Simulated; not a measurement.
# TiSi: from a guess to a relaxed structure, part 3 of 3

Aim: relax a trial structure of TiSi and see where it ends.

DFT PBE, scalar-relativistic, plane waves, PAW. Earlier steps stand in the parts before.

## Step 5: Final relaxation

The end of the coarse run is made exact in the group found at a tolerance of 0.06 Å and reduced to its primitive cell, now 2 atoms.

The input, input.yaml:

```yaml
crystal:
  lattice:
    - [1.8557094819, -2.051608453, 0.0]
    - [1.8557094819, 2.051608453, 0.0]
    - [0.0, 0.0, 3.8193214409]
  atoms:
    - { symbol: Ti, position: [0.5, 0.5, 0.0] }
    - { symbol: Si, position: [0.0, 0.0, 0.5] }
basis:
  ecutwfc: 420
kpoints:
  mp_grid: { grid: [20, 20, 14] }
hamiltonian:
  xc: pbe
scf:
  occupations: { method: gaussian, width: 0.1 }
output:
  forces: true
  stress: true
  eigenvalues: true
  write_density: true
  write_potential: true
  elf: true
  volumetric_format: npy
relax:
  adjacent_minimum: "off"
  f_tol: 0.01
  max_steps: 80
  cell: { stress_tol: 0.05 }
```

Run with:

```console
$ dft run input.yaml --threads 1 --pin off --max-ram 2560MiB --backend cpu --events-out ev --progress --plain --runs-dir out
```

Log:

```text
Warning: RAYON_NUM_THREADS=1 ignored (pool sized by the plan → 1); use --threads N
Engine: dft, x86_64-unknown-linux-gnu
Pseudopotentials: kind: paw
Pseudopotential: Ti, paw, valence charge 12, recommended cutoff 420 eV (normal), Ti.paw
Pseudopotential: Si, paw, valence charge 4, recommended cutoff 420 eV (normal), Si.paw
Functional definition: PBE
  parameter kappa = 0.804
  parameter beta = 0.06672455060314922
  exchange = pbe_x(kappa = kappa, mu = beta*pi^2/3)
  correlation = pbe_c(beta = beta)
Crystal: 2 atoms, lattice volume = 29.082 Å³
Basis set: ecut = 420 eV, 577 PW (Γ), exchange–correlation on 40×40×54 points (8 copies of the dense FFT grid, shifted against one another)
Bands: 12, of which v1, the nominal top of the filled ones, is band 8 counted from 1 (7 counted from 0)
Symmetry: 8 space group operations
Space group: Cmmm (ITA 65), of the structure as read, at distance tolerance 3.1e-5 Å
k-points: 888 of 5600
Non-local potential: Ti, projectors of the file, l = 0: 3, l = 1: 2, l = 2: 3, l = 3: 1
Non-local potential: Si, projectors of the file, l = 0: 2, l = 1: 2, l = 2: 2
PAW form: soft (Blöchl's): semilocal exchange-correlation on the pseudo side does not see the compensation charge
PAW one-centre angular grid: Ti, 590 points (default); XC on 64 Gauss nodes
PAW one-centre angular grid: Si, 110 points (default); XC on 64 Gauss nodes
Initial density: superposition of atomic densities (neutral atoms: chi_scale 0, normalization atom), corrected by the library's trained network
Initial wavefunctions: pseudopotential atomic-orbital guess
Functional: x = pbe(κ = 0.804, μ = 0.2195149727645171), c = pbe(β = 0.06672455060314922)
SCF iter   1: F=—  HF=-3136.539337 eV  |F-HF|=—  |Δ(HF+E_count)|=         —  Δρ=3.40e-3  dr2=2.07e-3  ethr=1.77e-3  ⟨swp⟩=5.0  Hψ=56811  notcnv=0
preconditioner: auto → none  [metal: Δε(μ)=0.002 eV  Ē_g=6.233 eV  σ=0.100 eV  W_gap=0.01  n_scr=6 (ndim 8)  ℏωp=19.5 eV  f_vac=0.000  D(μ)=1.04/eV (n_scr^D=6)  sad-step TF]
SCF iter   2: F=—  HF=-3136.538888 eV  |F-HF|=—  |Δ(HF+E_count)|=   4.50e-4  Δρ=1.82e-3  dr2=6.39e-4  ethr=1.29e-5  ⟨swp⟩=1.5  Hψ=18647  notcnv=0
SCF iter   3: F=—  HF=-3136.538881 eV  |F-HF|=—  |Δ(HF+E_count)|=   6.17e-6  Δρ=1.63e-4  dr2=8.63e-6  ethr=3.99e-6  ⟨swp⟩=2.5  Hψ=15871  notcnv=0
SCF iter   4: F=—  HF=-3136.538839 eV  |F-HF|=—  |Δ(HF+E_count)|=   4.21e-5  Δρ=5.19e-5  dr2=1.75e-6  ethr=5.39e-8  ⟨swp⟩=2.0  Hψ=14212  notcnv=0
iter 5 did not close the SCF: its close was put off for the readings that it lacked (scf_convergence_deferred on its scf_iter line)
SCF iter   5: F=-3136.538839 eV  HF=-3136.538839 eV  |F-HF|=1.14e-9  |Δ(HF+E_count)|=   4.66e-7  Δρ=7.10e-6  dr2=7.15e-9  ethr=1.09e-8  ⟨swp⟩=2.1  Hψ=13623  notcnv=0
SCF iter   6: F=-3136.538839 eV  HF=-3136.538839 eV  |F-HF|=1.06e-9  |Δ(HF+E_count)|=   4.90e-9  Δρ=2.16e-6  dr2=1.29e-9  ethr=4.47e-11  ⟨swp⟩=4.4  Hψ=50498  notcnv=0
SCF 1 converged in 6 iterations: F = -3136.538839 eV  dr2 = 1.29e-9
relax step   1: F+E_penalty+E_count = -3136.53883880 eV  Δ(F+E_penalty+E_count) = +0.000e0 eV  max|allowed force component| = 1.223e-29 eV/Å  Δτ_max = 0.0000 Å  P = +0.084 GPa  Ω = 29.082 Å³  (6 SCF iters, dr2 threshold 1.00e-7 eV, accepted)
Crystal: 2 atoms, lattice volume = 29.134 Å³
Initial density: handed on by an earlier stage of this run
Initial wavefunctions: those handed on with the density
iter 1 solved again at ethr=1.13e-6 eV; its pass at ethr=3.10e-3 eV (dr2=1.81e-4 eV) is discarded
SCF iter   1: F=—  HF=-3136.541132 eV  |F-HF|=—  |Δ(HF+E_count)|=         —  Δρ=1.05e-3  dr2=1.76e-4  ethr=1.13e-6  ⟨swp⟩=2.0  Hψ=69882  notcnv=0
preconditioner: auto → none  [metal: Δε(μ)=0.007 eV  Ē_g=6.216 eV  σ=0.100 eV  W_gap=0.04  n_scr=6 (ndim 8)  ℏωp=19.5 eV  f_vac=0.000  D(μ)=1.07/eV (n_scr^D=6)]
SCF iter   2: F=—  HF=-3136.541085 eV  |F-HF|=—  |Δ(HF+E_count)|=   4.73e-5  Δρ=4.87e-4  dr2=2.84e-5  ethr=1.10e-6  ⟨swp⟩=1.0  Hψ=10692  notcnv=0
SCF iter   3: F=—  HF=-3136.541090 eV  |F-HF|=—  |Δ(HF+E_count)|=   4.46e-6  Δρ=6.41e-5  dr2=6.06e-7  ethr=1.78e-7  ⟨swp⟩=1.4  Hψ=11907  notcnv=0
iter 4 did not close the SCF: its close was put off for the readings that it lacked (scf_convergence_deferred on its scf_iter line)
SCF iter   4: F=-3136.541090 eV  HF=-3136.541090 eV  |F-HF|=7.56e-9  |Δ(HF+E_count)|=   1.26e-7  Δρ=1.16e-5  dr2=2.67e-8  ethr=3.79e-9  ⟨swp⟩=2.2  Hψ=14231  notcnv=0
iter 5 did not close the SCF: its close was put off for the readings that it lacked (scf_convergence_deferred on its scf_iter line)
SCF iter   5: F=-3136.541090 eV  HF=-3136.541090 eV  |F-HF|=1.10e-10  |Δ(HF+E_count)|=  5.73e-11  Δρ=2.38e-6  dr2=7.84e-10  ethr=1.67e-10  ⟨swp⟩=2.1  Hψ=14699  notcnv=0
SCF iter   6: F=-3136.541090 eV  HF=-3136.541090 eV  |F-HF|=1.82e-12  |Δ(HF+E_count)|=  7.19e-11  Δρ=2.43e-7  dr2=7.26e-12  ethr=4.90e-12  ⟨swp⟩=3.7  Hψ=47248  notcnv=0
SCF 2 converged in 6 iterations: F = -3136.541090 eV  dr2 = 7.26e-12
relax step   2: F+E_penalty+E_count = -3136.54108965 eV  Δ(F+E_penalty+E_count) = -2.251e-3 eV  max|allowed force component| = 1.262e-29 eV/Å  Δτ_max = 0.0000 Å  P = -0.056 GPa  Ω = 29.134 Å³  energy of the carried Pulay correction = -1.200e-5 eV  (6 SCF iters, dr2 threshold 2.00e-7 eV, accepted)
Crystal: 2 atoms, lattice volume = 28.857 Å³
Basis set: ecut = 420 eV, 567 PW (Γ), exchange–correlation on 40×40×54 points (8 copies of the dense FFT grid, shifted against one another)
iter 1 solved again at ethr=2.37e-5 eV; its pass at ethr=3.10e-3 eV (dr2=3.79e-3 eV) is discarded
SCF iter   1: F=—  HF=-3136.538391 eV  |F-HF|=—  |Δ(HF+E_count)|=         —  Δρ=4.58e-3  dr2=3.84e-3  ethr=2.37e-5  ⟨swp⟩=1.0  Hψ=72844  notcnv=0
preconditioner: auto → none  [metal: Δε(μ)=0.003 eV  Ē_g=6.269 eV  σ=0.100 eV  W_gap=0.02  n_scr=6 (ndim 8)  ℏωp=19.6 eV  f_vac=0.000  D(μ)=1.24/eV (n_scr^D=6)]
SCF iter   2: F=—  HF=-3136.537935 eV  |F-HF|=—  |Δ(HF+E_count)|=   4.56e-4  Δρ=2.05e-3  dr2=5.45e-4  ethr=2.37e-5  ⟨swp⟩=1.1  Hψ=10715  notcnv=0
SCF iter   3: F=—  HF=-3136.537965 eV  |F-HF|=—  |Δ(HF+E_count)|=   3.03e-5  Δρ=3.22e-4  dr2=1.24e-5  ethr=3.41e-6  ⟨swp⟩=2.0  Hψ=13552  notcnv=0
SCF iter   4: F=—  HF=-3136.537929 eV  |F-HF|=—  |Δ(HF+E_count)|=   3.58e-5  Δρ=6.60e-5  dr2=6.59e-7  ethr=7.73e-8  ⟨swp⟩=2.3  Hψ=14820  notcnv=0
iter 5 did not close the SCF: its close was put off for the readings that it lacked (scf_convergence_deferred on its scf_iter line)
SCF iter   5: F=-3136.537929 eV  HF=-3136.537929 eV  |F-HF|=6.10e-10  |Δ(HF+E_count)|=   8.06e-8  Δρ=1.04e-5  dr2=1.33e-8  ethr=4.12e-9  ⟨swp⟩=2.4  Hψ=15325  notcnv=0
SCF iter   6: F=-3136.537929 eV  HF=-3136.537929 eV  |F-HF|=3.00e-11  |Δ(HF+E_count)|=   3.00e-9  Δρ=8.40e-7  dr2=1.10e-10  ethr=8.29e-11  ⟨swp⟩=4.6  Hψ=54507  notcnv=0
the search or the solves at the SCF's close seem to have found levels that the self-consistency loop had missed (the run counts 2). By its estimate they hold under 1e-12 electrons; where the run keeps them, the occupations were computed again with them
SCF 3 converged in 6 iterations: F = -3136.537929 eV  dr2 = 1.10e-10
relax step   3: F+E_penalty+E_count = -3136.53792948 eV  Δ(F+E_penalty+E_count) = +3.160e-3 eV  max|allowed force component| = 2.485e-29 eV/Å  Δτ_max = 0.0000 Å  P = +2.164 GPa  Ω = 28.857 Å³  energy of the carried Pulay correction = +2.513e-5 eV  (6 SCF iters, dr2 threshold 2.00e-7 eV, rejected (line search))
[... 11 lines left out ...]
relax step   4: F+E_penalty+E_count = -3136.54281650 eV  Δ(F+E_penalty+E_count) = -1.727e-3 eV  max|allowed force component| = 6.262e-30 eV/Å  Δτ_max = 0.0000 Å  P = -0.576 GPa  Ω = 29.304 Å³  energy of the carried Pulay correction = -4.527e-5 eV  (7 SCF iters, accepted)
[... 13 lines left out ...]
relax step   5: F+E_penalty+E_count = -3136.54320521 eV  Δ(F+E_penalty+E_count) = -3.887e-4 eV  max|allowed force component| = 3.057e-30 eV/Å  Δτ_max = 0.0000 Å  P = -0.029 GPa  Ω = 29.209 Å³  energy of the carried Pulay correction = -3.018e-5 eV  (6 SCF iters, dr2 threshold 2.00e-7 eV, accepted)
[... 13 lines left out ...]
relax step   6: F+E_penalty+E_count = -3136.54320737 eV  Δ(F+E_penalty+E_count) = -2.164e-6 eV  max|allowed force component| = 3.106e-30 eV/Å  Δτ_max = 0.0000 Å  P = -0.001 GPa  Ω = 29.205 Å³  energy of the carried Pulay correction = -2.952e-5 eV  (6 SCF iters, accepted)
Initial wavefunctions: pseudopotential atomic-orbital guess (no wavefunctions were taken with the density)
iter 1 solved again at ethr=3.00e-8 eV; its pass at ethr=3.10e-3 eV (dr2=4.80e-6 eV) is discarded
SCF iter   1: F=—  HF=-3136.543285 eV  |F-HF|=—  |Δ(HF+E_count)|=         —  Δρ=1.38e-4  dr2=1.28e-7  ethr=3.00e-8  ⟨swp⟩=2.9  Hψ=85078  notcnv=0
preconditioner: auto → none  [metal: Δε(μ)=0.006 eV  Ē_g=6.201 eV  σ=0.100 eV  W_gap=0.04  n_scr=6 (ndim 8)  ℏωp=19.4 eV  f_vac=0.000  D(μ)=1.17/eV (n_scr^D=6)]
SCF iter   2: F=—  HF=-3136.543252 eV  |F-HF|=—  |Δ(HF+E_count)|=   3.30e-5  Δρ=6.89e-5  dr2=3.19e-8  ethr=8.03e-10  ⟨swp⟩=2.0  Hψ=13551  notcnv=0
SCF iter   3: F=—  HF=-3136.543255 eV  |F-HF|=—  |Δ(HF+E_count)|=   2.92e-6  Δρ=3.17e-6  dr2=2.53e-9  ethr=1.99e-10  ⟨swp⟩=2.1  Hψ=13916  notcnv=0
SCF iter   4: F=—  HF=-3136.543255 eV  |F-HF|=—  |Δ(HF+E_count)|=   3.45e-9  Δρ=5.49e-7  dr2=1.12e-10  ethr=1.58e-11  ⟨swp⟩=2.0  Hψ=13252  notcnv=0
iter 5 did not close the SCF: its close was put off for the readings that it lacked (scf_convergence_deferred on its scf_iter line)
SCF iter   5: F=-3136.543255 eV  HF=-3136.543255 eV  |F-HF|=2.27e-12  |Δ(HF+E_count)|=  1.05e-11  Δρ=1.31e-7  dr2=4.68e-12  ethr=1.00e-12  ⟨swp⟩=1.6  Hψ=11738  notcnv=0
SCF iter   6: F=-3136.543255 eV  HF=-3136.543255 eV  |F-HF|=9.09e-13  |Δ(HF+E_count)|=  9.09e-13  Δρ=2.14e-8  dr2=6.97e-14  ethr=1.00e-12  ⟨swp⟩=3.9  Hψ=37109  notcnv=0
SCF 7 converged in 6 iterations: F = -3136.543255 eV  dr2 = 6.97e-14
relax step   7: F+E_penalty+E_count = -3136.54325467 eV  Δ(F+E_penalty+E_count) = -4.729e-5 eV  max|allowed force component| = 3.106e-30 eV/Å  Δτ_max = 0.0000 Å  P = +0.002 GPa  Ω = 29.205 Å³  stress off target by 8.28e-3 GPa  SCF on the basis re-selected at this cell (its energy is not comparable with the rows above)  (6 SCF iters)
basis re-selected at this cell: Δ(F+E_penalty+E_count) = -4.729e-5 eV, ΔP = +0.003 GPa vs the last step (what re-selecting the basis moved, of the pressure what is left beyond the Pulay correction that the steps carried, after the strain that the cell walked since its last selection, with what the two solves' SCF thresholds leave and, on support functions, any second-order correction that the steps lacked; it is no measure of the basis error at this ecutwfc). This SCF's stress stands 8.28e-3 GPa from its target on what of the cell is left free (relax.cell.stress_tol is 5.00e-2 GPa) and its largest allowed force component is 3.11e-30 eV/Å (relax.f_tol is 1.00e-2 eV/Å): within both
SCF converged after 6 iterations
Free energy (F): -3136.543255 eV
Harris-Foulkes:  -3136.543255 eV  (|F-HF|=9.09e-13)
Internal energy: -3136.537423 eV  (E = F + TS)
E sigma→0 (E₀):  -3136.540339 eV
Entropy (-TS):   -0.005832 eV (-2.916 meV/atom)
Fermi energy:    13.426549 eV
--- Per-component energies (eV) ---
  E_band       = -127.915851
  E_kinetic    = 316.798248
  E_local      = -958.949279  (includes V_loc(G=0)·N_el)
  E_nonlocal   = 33.855631
  E_hartree    = 413.019074
  E_xc         = -154.731179
  E_vxc        = -171.531907  (∫ρ·V_xc dr)
  E_paw        = -1560.779929  (= ΣΔE_a)
  E_vpaw       = -174.126830  (= ΣTr[D̂ρ^β])
  E_aug_tail   = 0.000142  (compensation charges beyond the density's cutoff)
  E_ewald      = -1225.750130
  E_smearing   = -0.005832  (= −TS)
  E_closure    = 0.000000  (closes the sum)
  Σ components = -3136.543255   (vs F -3136.543255, Δ=0.00e0)
--- Forces (eV/Å), atoms counted from 1 ---
  atom   1  Ti     0.00000000     0.00000000     0.00000000
  atom   2  Si     0.00000000     0.00000000     0.00000000
  max |Σ_I F_I| component: 6.41e-30 eV/Å
--- Stress (GPa, compression-positive) ---
       -0.006033      -0.000000       0.000000
       -0.000000       0.008280      -0.000000
        0.000000      -0.000000       0.004528
  P = ⅓ Tr σ = 0.0023 GPa (0.023 kbar)
--- Band table (eV; the first three rows and the last of 888) ---
  k-point 0: bands = ["-43.2634", "-19.6808", "-19.2577", "-19.1564", "1.6510", "10.9889", "11.6606", "12.2439", "15.1138", "15.7406", "16.4004", "18.6343"]
  k-point 1: bands = ["-43.2633", "-19.6829", "-19.2576", "-19.1563", "1.6991", "10.4963", "12.0695", "12.2574", "15.0394", "15.6985", "16.4040", "18.7771"]
  k-point 2: bands = ["-43.2631", "-19.6887", "-19.2573", "-19.1561", "1.8401", "9.7298", "12.2955", "12.6032", "14.8529", "15.5881", "16.4136", "19.1659"]
  k-point 887: bands = ["-43.1227", "-19.7158", "-19.6477", "-19.5694", "8.6043", "9.5948", "9.9746", "10.3398", "15.5577", "15.9810", "16.0982", "17.4718"]
--- Relaxed structure (6 steps of the walk, 5 accepted, 1 SCFs on fresh bases) ---
  F+E_penalty+E_count = -3136.54325467 eV   max|allowed force component| = 3.106e-30 eV/Å   (the final SCF, on the basis selected at the relaxed cell)
  cell:  # Å, volume = 29.2051 Å³
    - [1.8231948391975072, -2.099167182291181, 1.908837987253711e-18]
    - [1.8231948391975072, 2.099167182291181, 1.9088379872537378e-18]
    - [3.9286676729474276e-18, 2.487633966632586e-32, 3.8154687445435904]
  atoms:
    - { symbol: Ti, position: [0.5, 0.5, -9.62964972193618e-35] }
    - { symbol: Si, position: [0.0, 1.925929944387236e-34, 0.5] }
```

Wall time 4.3 min (1 thread of AMD EPYC (Zen 3), shared host); peak memory 0.65 GiB.

The steps of the relaxation:

| step | energy from step 1 (eV/cell) | largest force component (eV/Å) | pressure (GPa) | volume (Å³) |
| --- | --- | --- | --- | --- |
| 1 | 0.0000 | 0.0000 | 0.08 | 29.08 |
| 2 | -0.0023 | 0.0000 | -0.06 | 29.13 |
| 3 | 0.0009 | 0.0000 | 2.16 | 28.86 |
| 4 | -0.0040 | 0.0000 | -0.58 | 29.30 |
| 5 | -0.0044 | 0.0000 | -0.03 | 29.21 |
| 6 | -0.0044 | 0.0000 | 0.00 | 29.21 |
| 7 | -0.0044 | 0.0000 | 0.00 | 29.21 |

Step 1 is the start. Step 7 repeats the geometry before it on a plane-wave basis chosen anew for that cell, so its energy need not be comparable with the rows above. Step 3 was tried and not accepted.

Lengths and angles in the start's conventional setting:

|  | before | after | change |
| --- | --- | --- | --- |
| a (Å) | 3.711 | 3.646 | -1.8 % |
| b (Å) | 4.103 | 4.198 | +2.3 % |
| c (Å) | 3.819 | 3.815 | -0.1 % |
| volume (Å³/atom) | 14.54 | 14.60 | +0.4 % |
| shortest distance (Å) | 2.663 | 2.639 | -0.9 % |
| space group (0.01 Å) | Cmmm | Cmmm | same |

Forces and stress were held to the start's 8 operations: a distortion of lower symmetry was not tested.

The maps below are laid out on this run's own conventional cell (a, b, c = 3.646, 4.198, 3.815 Å).

Density in a lattice plane of the grid's cell (edges 3.65 and 3.82 Å, at 0.000 of the third edge), which holds Ti and Si.

Ten even steps from ' ' (0.05 e/Å³) to '@' (10.23 e/Å³):
```
              ::==##%%@@%%##==::            
              ..--++**##**++--..            
                ..::------::..              
                    ......                  
                                            
                                            
                                            
                                            
                                            
                                            
                                            
                                            
                                            
                                            
                                            
                    ......                  
                ..::------::..              
              ..--++**##**++--..            
              ::==##%%@@%%##==::            
              ::++##@@@@@@##++::            
```
Columns run along the first of these edges and rows up along the second, over one cell in 22 and 20 even steps from the bottom left corner. Atoms in the plane (fractional): Ti at (0.50, 0.00), Si at (1.00, 0.50).

ELF in the same plane.

Ten even steps from ' ' (0.00) to '@' (0.82):
```
====--::....::++**++::  ::++**++::....::--==
****==--....::==**##**++**##**==::....--==**
%%%%##++--....--++##%%%%%%##++--....--++##%%
@@@@%%##++--....::==++**++==::....--++##%%@@
@@@@@@@@##++--::......::......::--++##@@@@@@
@@@@@@@@%%##**--::..........::--**##%%@@@@@@
****##%%%%%%##**==::::..::::==**##%%%%%%##**
--====**##%%%%##++==--::--==++##%%%%##**====
====--==**%%%%##**++==--==++**##%%%%**==--==
##++--==**%%%%##**++==--==++**##%%%%**==--++
====--==**%%%%##**++==--==++**##%%%%**==--==
--====**##%%%%##++==--::--==++##%%%%##**====
****##%%%%%%##**==::::..::::==**##%%%%%%##**
@@@@@@@@%%##**--::..........::--**##%%@@@@@@
@@@@@@@@##++--::......::......::--++##@@@@@@
@@@@%%##++--....::==++**++==::....--++##%%@@
%%%%##++--....--++##%%%%%%##++--....--++##%%
****==--....::==**##**++**##**==::....--==**
====--::....::++**++::  ::++**++::....::--==
==--::..  ..--++**==      ==**++--..  ..::--
```
Columns run along the first of these edges and rows up along the second, over one cell in 22 and 20 even steps from the bottom left corner. Atoms in the plane (fractional): Ti at (0.50, 0.00), Si at (1.00, 0.50).

Both are smooth fields of the valence electrons: close to the nuclei they are not physical.

Maxima of ELF outside the ion cores: 0.82 beside Si, off the lines to its neighbours, 1.0 Å from Si.

## Step 6: Changing settings: preconditioner none

The input, input.yaml:

```yaml
crystal:
  lattice:
    - [1.8231948392, -2.0991671823, 0.0]
    - [1.8231948392, 2.0991671823, 0.0]
    - [0.0, 0.0, 3.8154687445]
  atoms:
    - { symbol: Ti, position: [0.5, 0.5, 0.0] }
    - { symbol: Si, position: [0.0, 0.0, 0.5] }
basis:
  ecutwfc: 420
kpoints:
  mp_grid: { grid: [20, 20, 14] }
hamiltonian:
  xc: pbe
scf:
  occupations: { method: gaussian, width: 0.1 }
  mixing: { preconditioner: none }
output:
  forces: true
  eigenvalues: true
  stress: true
```

Run with:

```console
$ dft run input.yaml --threads 1 --pin off --max-ram 2560MiB --backend cpu --events-out ev --progress --plain --runs-dir out
```

Log, shortened:

```text
Warning: RAYON_NUM_THREADS=1 ignored (pool sized by the plan → 1); use --threads N
[...]
Pseudopotentials: kind: paw
Pseudopotential: Ti, paw, valence charge 12, recommended cutoff 420 eV (normal), Ti.paw
Pseudopotential: Si, paw, valence charge 4, recommended cutoff 420 eV (normal), Si.paw
Functional definition: PBE
[...]
Crystal: 2 atoms, lattice volume = 29.205 Å³
[...]
  atom   1  Ti     0.00000000     0.00000000     0.00000000
  atom   2  Si     0.00000000     0.00000000     0.00000000
[...]
--- Stress (GPa, compression-positive) ---
       -0.006040      -0.000000       0.000000
       -0.000000       0.008383      -0.000000
        0.000000      -0.000000       0.004461
  P = ⅓ Tr σ = 0.0023 GPa (0.023 kbar)
--- Band table (eV; the first three rows and the last of 888) ---
  k-point 0: bands = ["-43.2634", "-19.6808", "-19.2576", "-19.1563", "1.6510", "10.9889", "11.6606", "12.2439", "15.1138", "15.7406", "16.4004", "18.6343"]
[...]
```

Wall time 42 s (1 thread of AMD EPYC (Zen 3), shared host); peak memory 0.6 GiB.

| run | ending | energy change | pressure (GPa) | gap (eV) | force (eV/Å) | cycles | time |
| --- | --- | --- | --- | --- | --- | --- | --- |
| step 5 | converged | 0 | 0.0 | 0.00 | 0.00 | - | 4.3 min |
| variant | converged | 0.0 meV/atom | 0.0 | 0.00 | 0.00 | 7 | 42 s |

With the changed mixing the energy agrees within 0.5 meV/atom.

## Step 7: What came out

The summary covers parts 1 to 3.

| quantity | value |
| --- | --- |
| symmetry at the end (tolerance 0.05 Å) | space group Cmmm (No. 65) |
| conventional cell | a = 3.646 Å, b = 4.198 Å, c = 3.815 Å, α = 90.00°, β = 90.00°, γ = 90.00° |
| volume | 14.60 Å³/atom |
| energy over the elements | -0.53 eV/atom |
| gap on the mesh | none (metal) |

**Reading.** The symmetry goes from space group Pmm2 (No. 25) to space group Cmmm (No. 65), at nearly the size of the first guess. A negative formation energy is needed for stability but isn't enough; other structures and compounds were not set against it here. No finished test with a distortion of lower symmetry is shown, so the end may be a saddle point. Other magnetic orders were not searched.
